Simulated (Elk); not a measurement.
# Mg3Si (Pmm2) in Elk: reference runs

Reference runs on Mg3Si: the cell as given and a disturbed copy.

Everything below comes from runs of Elk 11.2.3 (patched build). Logs are shortened: lines on timing, memory, paths and dates and some standing lists are left out, and cuts for length are marked.

**1. Starting point**

It takes space group Pmm2 (No. 25, orthorhombic). Conventional cell: a = 3.127 Å, b = 4.935 Å, c = 5.196 Å, α = 90.00°, β = 90.00°, γ = 90.00°. Si (site symmetry mm2) is surrounded by 10 Mg at 2.98 to 3.05 Å and 2 Si at 3.13 Å. Mg (site symmetry mm2) has 10 Mg at 2.97 to 3.13 Å and 2 Si at 2.98 Å as nearest neighbours. Mg (site symmetry mm2) is surrounded by 8 Mg at 2.97 to 3.13 Å and 4 Si at 3.04 Å. Mg (site symmetry mm2) has 4 Si at 3.02 to 3.05 Å and 8 Mg at 3.04 to 3.13 Å as nearest neighbours.

The cell comes from a database or a generator and needn't be the stable form of this composition.

**2. Single point, PBEsol**

The input, elk.in:

```
tasks
  0
  33
  43
  53

xctype
  22

rgkmax
  10.0

gmaxvr
  20.0

lmaxapw
  10

lmaxo
  10

nrmtscf
  1.5

nxlo
  2

lorbcnd
  .true.

nempty
  8

epspot
  1e-06

epsengy
  1e-05

maxscl
  120

stype
  3

swidth
  0.001837466

tforce
  .true.

plot3d
  0 0 0
  1 0 0
  0 1 0
  0 0 1
  16 25 26

tshift
  .false.

sppath
  './'

avec
  5.90964791296 0.00000000000 0.00000000000
  0.00000000000 9.32616125244 0.00000000000
  0.00000000000 0.00000000000 9.81965378126

atoms
  2
  'Si.in'
  1
  0.5000000000 0.0000000000 0.1643670000   0.000 0.000 0.000
  'Mg.in'
  3
  0.5000000000 0.5000000000 0.8413820000   0.000 0.000 0.000
  0.0000000000 0.5000000000 0.3264760000   0.000 0.000 0.000
  0.0000000000 0.0000000000 0.6677750000   0.000 0.000 0.000

ngridk
  9 6 5
```

The input, Si.in:

```
 'Si'                                       : spsymb
 'silicon'                                  : spname
  -14.0000                                  : spzn
   51196.73458                              : spmass
  0.534522E-06    2.2000    46.0261    400    : rminsp, rmt, rmaxsp, nrmt
   7                                        : nstsp
   1   0   1   2.00000  T                   : nsp, lsp, ksp, occsp, spcore
   2   0   1   2.00000  T
   2   1   1   2.00000  T
   2   1   2   4.00000  T
   3   0   1   2.00000  F
   3   1   1   1.00000  F
   3   1   2   1.00000  F
   1                                        : apword
    0.1500   0  F                           : apwe0, apwdm, apwve
   0                                        : nlx
  3    : nlorb
   0   2                                    : lorbl, lorbord
    0.1500   0  F                           : lorbe0, lorbdm, lorbve
    0.1500   1  F
   1   2                                    : lorbl, lorbord
    0.1500   0  F                           : lorbe0, lorbdm, lorbve
    0.1500   1  F
   2   2
    0.3000   0  F
    0.3000   1  F
```

The input, Mg.in:

```
 'Mg'                                       : spsymb
 'magnesium'                                : spname
  -12.0000                                  : spzn
   44305.30466                              : spmass
  0.577350E-06    2.2000    43.7580    400    : rminsp, rmt, rmaxsp, nrmt
   5                                        : nstsp
   1   0   1   2.00000  T                   : nsp, lsp, ksp, occsp, spcore
   2   0   1   2.00000  F
   2   1   1   2.00000  F
   2   1   2   4.00000  F
   3   0   1   2.00000  F
   1                                        : apword
    0.1500   0  F                           : apwe0, apwdm, apwve
   0                                        : nlx
  5    : nlorb
   0   2                                    : lorbl, lorbord
    0.1500   0  F                           : lorbe0, lorbdm, lorbve
    0.1500   1  F
   1   2                                    : lorbl, lorbord
    0.1500   0  F                           : lorbe0, lorbdm, lorbve
    0.1500   1  F
   0   2                                    : lorbl, lorbord
    0.1500   0  F                           : lorbe0, lorbdm, lorbve
   -2.9139   0  T
   1   2                                    : lorbl, lorbord
    0.1500   0  F                           : lorbe0, lorbdm, lorbve
   -1.7134   0  T
   2   2
    0.3000   0  F
    0.3000   1  F
```

Potentials or basis: APW+lo converged.

Started as:

```bash
$ OMP_NUM_THREADS=4 elk
```

INFO.OUT:

```text
┌─────────────────────────┐
│ Elk code version 11.2.3 │
└─────────────────────────┘

All units are atomic (Hartree, Bohr, etc.)

┌─────────────────────────────────────────────────┐
│ Ground-state run starting from atomic densities │
└─────────────────────────────────────────────────┘

Lattice vectors :
   5.909647913       0.000000000       0.000000000
   0.000000000       9.326161252       0.000000000
   0.000000000       0.000000000       9.819653781

Reciprocal lattice vectors :
   1.063208062       0.000000000       0.000000000
   0.000000000      0.6737161343       0.000000000
   0.000000000       0.000000000      0.6398581301

Unit cell volume      :    541.2036329
Brillouin zone volume :   0.4583306511

Muffin-tin inner radius fraction :   0.1000000000E-01

Nuclei treated as point charges

Species : 1 (Si)
 parameters loaded from : Si.in
 name : silicon
 nuclear charge    :   -14.00000000
 electronic charge :    14.00000000
 atomic mass :    51196.73458
 muffin-tin radius :    2.200000000
 number of radial points in muffin-tin :    597
 inner part over the whole radius :   0.9879555345E-02
 number on inner part of muffin-tin    :    421
 approximate nuclear radius :   0.5963282101E-04
 number of mesh points to nuclear radius :    196
 atomic positions (lattice), magnetic fields (Cartesian) :
  1 :   0.50000000  0.00000000  0.16436700    0.00000000  0.00000000  0.00000000

Species : 2 (Mg)
 parameters loaded from : Mg.in
 name : magnesium
 nuclear charge    :   -12.00000000
 electronic charge :    12.00000000
 atomic mass :    44305.30466
 muffin-tin radius :    2.200000000
 number of radial points in muffin-tin :    597
 inner part over the whole radius :   0.9846567034E-02
 number on inner part of muffin-tin    :    420
 approximate nuclear radius :   0.5710277704E-04
 number of mesh points to nuclear radius :    193
 atomic positions (lattice), magnetic fields (Cartesian) :
  1 :   0.50000000  0.50000000  0.84138200    0.00000000  0.00000000  0.00000000
  2 :   0.00000000  0.50000000  0.32647600    0.00000000  0.00000000  0.00000000
  3 :   0.00000000  0.00000000  0.66777500    0.00000000  0.00000000  0.00000000

Total number of atoms per unit cell :    4
Total muffin-tin volume :    178.4089524
 ratio of muffin-tin to unit cell volume :   0.3296521707

Spin treatment :
 spin-unpolarised

Number of Bravais lattice symmetries :    8
Number of crystal symmetries         :    4
Crystal has no inversion symmetry
Complex Hermitian eigensolver will be used

k-point grid :      9     6     5
k-point offset :    0.000000000       0.000000000       0.000000000
k-point set is reduced with full crystal symmetry group
Total number of k-points :      100

Muffin-tin radius times maximum |G+k| :    10.00000000
 using average radius
Maximum |G+k| for APW functions       :    4.545454545
Maximum (1/2)|G+k|²                   :    10.33057851
Maximum |G| for potential and density :    20.00000000
Constant for pseudocharge density :   11
 order of it for each species :   18  18
 order of it for pair densities of each species (exact exchange by exxq0 0: 22) :   18  18
Radial integration step length :    1

G-vector grid sizes :     40    60    63
Number of G-vectors :    73065

Maximum angular momentum used for
 APW functions            :   10
 outer part of muffin-tin :   10
 inner part of muffin-tin :    2

Total nuclear charge    :   -50.00000000
Total core charge       :    16.00000000
Total valence charge    :    34.00000000
Total excess charge     :    0.000000000
Total electronic charge :    50.00000000

Effective Wigner radius, rₛ :    1.372252497

Number of empty states         :     32
Total number of valence states :     50
Total number of core states    :     16

Conduction state local-orbitals added automatically
Third-order local-orbitals added for an l without core states : F
Total number of local-orbitals :    596

Exchange-correlation functional :     22     0     0
 PBEsol, Phys. Rev. Lett. 100, 136406 (2008)
 gradient requirement :    1
 generalised gradient approximation (GGA)

Smearing type :    3
[... 16 lines left out ...]

Energies :
 Fermi                       :     0.12655009043003
 sum of occupied eigenvalues :     -475.36206530331
 electron kinetic            :      890.11517701900
 core electron kinetic       :      688.81895284370
 Coulomb                     :     -1711.3417817490
 Coulomb potential           :     -1275.0561568369
 nuclear-nuclear             :     -176.01464691813
 electron-nuclear            :     -1799.3346063981
 Madelung                    :     -1073.8137033305
 xc potential                :     -90.421085485412
 exchange                    :     -66.133122738088
 correlation                 :     -2.2026532473121
 electron entropic           :    -0.56205792777638E-03
 total energy                :     -889.56294277330

Density of states at Fermi energy :    51.98310070
 (states/Hartree/unit cell)

Estimated indirect band gap :   0.6714789433E-03
 from k-point 42 to k-point 4
Estimated direct band gap   :   0.4657795578E-02
 at k-point 55

Charges :
 core                        :    16.00000000
 valence                     :    34.00000000
 interstitial                :    6.398843133
 muffin-tins (core leakage)
  species : 1 (Si)
   atom 1                    :    12.22397933     (  0.1350277428E-02)
  species : 2 (Mg)
   atom 1                    :    10.48294230     ( -0.3406489086E-06)
   atom 2                    :    10.44968102     ( -0.3406489113E-06)
   atom 3                    :    10.44455422     ( -0.3406489073E-06)
 total in muffin-tins        :    43.60115687
 total calculated charge     :    49.99865066
 total charge                :    50.00000000
 error                       :   0.1349335704E-02

┌─────────────────┐
│ Loop number : 2 │
└─────────────────┘

Energies :
 Fermi                       :     0.12709020639113
 sum of occupied eigenvalues :     -475.34704041964
 electron kinetic            :      889.97031569956
 core electron kinetic       :      688.82185523700
 Coulomb                     :     -1711.3380869845
 Coulomb potential           :     -1275.0671840158
 nuclear-nuclear             :     -176.01464691813
 electron-nuclear            :     -1799.3159458012
 Madelung                    :     -1073.8044949766
 xc potential                :     -90.250172103360
 exchange                    :     -66.132044913006
 correlation                 :     -2.2026900574866
 electron entropic           :    -0.57269235212856E-03
 total energy                :     -889.70307894782

Density of states at Fermi energy :    53.08171302
 (states/Hartree/unit cell)

Estimated indirect band gap :   0.6660871587E-03
 from k-point 37 to k-point 4
Estimated direct band gap   :   0.4743024653E-02
 at k-point 55

Charges :
 core                        :    16.00000000
 valence                     :    34.00000000
 interstitial                :    6.402004706
 muffin-tins (core leakage)
  species : 1 (Si)
   atom 1                    :    12.21724804     (  0.1350563909E-02)
  species : 2 (Mg)
   atom 1                    :    10.48422036     ( -0.3406489122E-06)
   atom 2                    :    10.45064417     ( -0.3406489082E-06)
   atom 3                    :    10.44588272     ( -0.3406489086E-06)
 total in muffin-tins        :    43.59799529
 total calculated charge     :    49.99865038
 total charge                :    50.00000000
 error                       :   0.1349622793E-02

RMS change in Kohn-Sham potential (target) :   0.5744271594     (  0.1000000000E-05)
Absolute change in total energy (target)   :   0.1401361745     (  0.1000000000E-04)

[... 12 loops left out; their totals and residuals stand in TOTENERGY.OUT and RMSDVS.OUT ...]

┌──────────────────┐
│ Loop number : 15 │
└──────────────────┘

Energies :
 Fermi                       :     0.17759425758619
 sum of occupied eigenvalues :     -473.89095814925
 electron kinetic            :      890.40764352389
 core electron kinetic       :      688.76744680826
 Coulomb                     :     -1711.2919255152
 Coulomb potential           :     -1275.2256974088
 nuclear-nuclear             :     -176.01464691813
 electron-nuclear            :     -1799.0303306286
 Madelung                    :     -1073.6790768108
 xc potential                :     -89.072904264310
 exchange                    :     -66.119144315373
 correlation                 :     -2.2041039688919
 electron entropic           :    -0.63671536869928E-03
 total energy                :     -889.20816699093

Density of states at Fermi energy :    58.51919519
 (states/Hartree/unit cell)

Estimated indirect band gap :   0.2932809128E-03
 from k-point 86 to k-point 13
Estimated direct band gap   :   0.3404981776E-02
 at k-point 13

Charges :
 core                        :    16.00000000
 valence                     :    34.00000000
 interstitial                :    6.476640279
 muffin-tins (core leakage)
  species : 1 (Si)
   atom 1                    :    12.03439579     (  0.1311619391E-02)
  species : 2 (Mg)
   atom 1                    :    10.51569780     ( -0.3406489086E-06)
   atom 2                    :    10.48754897     ( -0.3406489082E-06)
   atom 3                    :    10.48571716     ( -0.3406489086E-06)
 total in muffin-tins        :    43.52335972
 total calculated charge     :    49.99868933
 total charge                :    50.00000000
 error                       :   0.1310669417E-02

RMS change in Kohn-Sham potential (target) :   0.3526439113E-07 (  0.1000000000E-05)
Absolute change in total energy (target)   :   0.7062698160E-05 (  0.1000000000E-04)

Convergence targets achieved

┌──────────────────┐
│ Loop number : 16 │
└──────────────────┘

Energies :
 Fermi                       :     0.17759426799520
 sum of occupied eigenvalues :     -473.89095812418
 electron kinetic            :      890.40764351925
 core electron kinetic       :      688.76744661441
 Coulomb                     :     -1711.2919255101
 Coulomb potential           :     -1275.2256973305
 nuclear-nuclear             :     -176.01464691813
 electron-nuclear            :     -1799.0303306901
 Madelung                    :     -1073.6790768448
 xc potential                :     -89.072904312918
 exchange                    :     -66.119144320492
 correlation                 :     -2.2041039685415
 electron entropic           :    -0.63671538601753E-03
 total energy                :     -889.20816699522

Density of states at Fermi energy :    58.51919696
 (states/Hartree/unit cell)

Estimated indirect band gap :   0.2932799611E-03
 from k-point 26 to k-point 13
Estimated direct band gap   :   0.3404981900E-02
 at k-point 13

Charges :
 core                        :    16.00000000
 valence                     :    34.00000000
 interstitial                :    6.476640272
 muffin-tins (core leakage)
  species : 1 (Si)
   atom 1                    :    12.03439581     (  0.1311619351E-02)
  species : 2 (Mg)
   atom 1                    :    10.51569778     ( -0.3406489104E-06)
   atom 2                    :    10.48754897     ( -0.3406489095E-06)
   atom 3                    :    10.48571717     ( -0.3406489064E-06)
 total in muffin-tins        :    43.52335973
 total calculated charge     :    49.99868933
 total charge                :    50.00000000
 error                       :   0.1310669376E-02

┌──────────────────────────────┐
│ Self-consistent loop stopped │
└──────────────────────────────┘

Warning : core states of species 1 leak from the muffin-tin :   0.1311619351E-02

Wrote STATE.OUT

Warning : forces can be off the total's slope at a low rgkmax or by a GGA

Forces :
 species :    1 (Si)
  atom :    1
   Hellmann-Feynman          :     0.00000000    0.00000000    0.00088819
   IBS                       :     0.00000000    0.00000000   -0.00131609
   total force               :     0.00000000    0.00000000   -0.00042790
   total magnitude           :     0.00042790
 species :    2 (Mg)
  atom :    1
   Hellmann-Feynman          :     0.00000000    0.00000000   -0.00818515
   IBS                       :     0.00000000    0.00000000    0.00809949
   total force               :     0.00000000    0.00000000   -0.00008565
   total magnitude           :     0.00008565
  atom :    2
   Hellmann-Feynman          :     0.00000000    0.00000000    0.00973885
   IBS                       :     0.00000000    0.00000000   -0.00989906
   total force               :     0.00000000    0.00000000   -0.00016021
   total magnitude           :     0.00016021
  atom :    3
   Hellmann-Feynman          :     0.00000000    0.00000000    0.00304842
   IBS                       :     0.00000000    0.00000000   -0.00237466
   total force               :     0.00000000    0.00000000    0.00067376
   total magnitude           :     0.00067376
```

Run time: 24 min. Hardware: 4 threads of Arm Neoverse V1, shared host; peak memory 0.86 GiB.

What came out:

```
Free energy                          : -24196.5869 eV
Largest force                        : 0.035 eV/Å
Band gap on the k mesh               : none (metal or under the smearing width)
Density of states at the Fermi level : 2.15 states/eV per cell
```

Forces on the atoms (eV/Å):
```
Si   0.000  0.000 -0.022
Mg   0.000  0.000 -0.004
Mg   0.000  0.000 -0.008
Mg   0.000  0.000  0.035
```


[end of part 1 of 2]
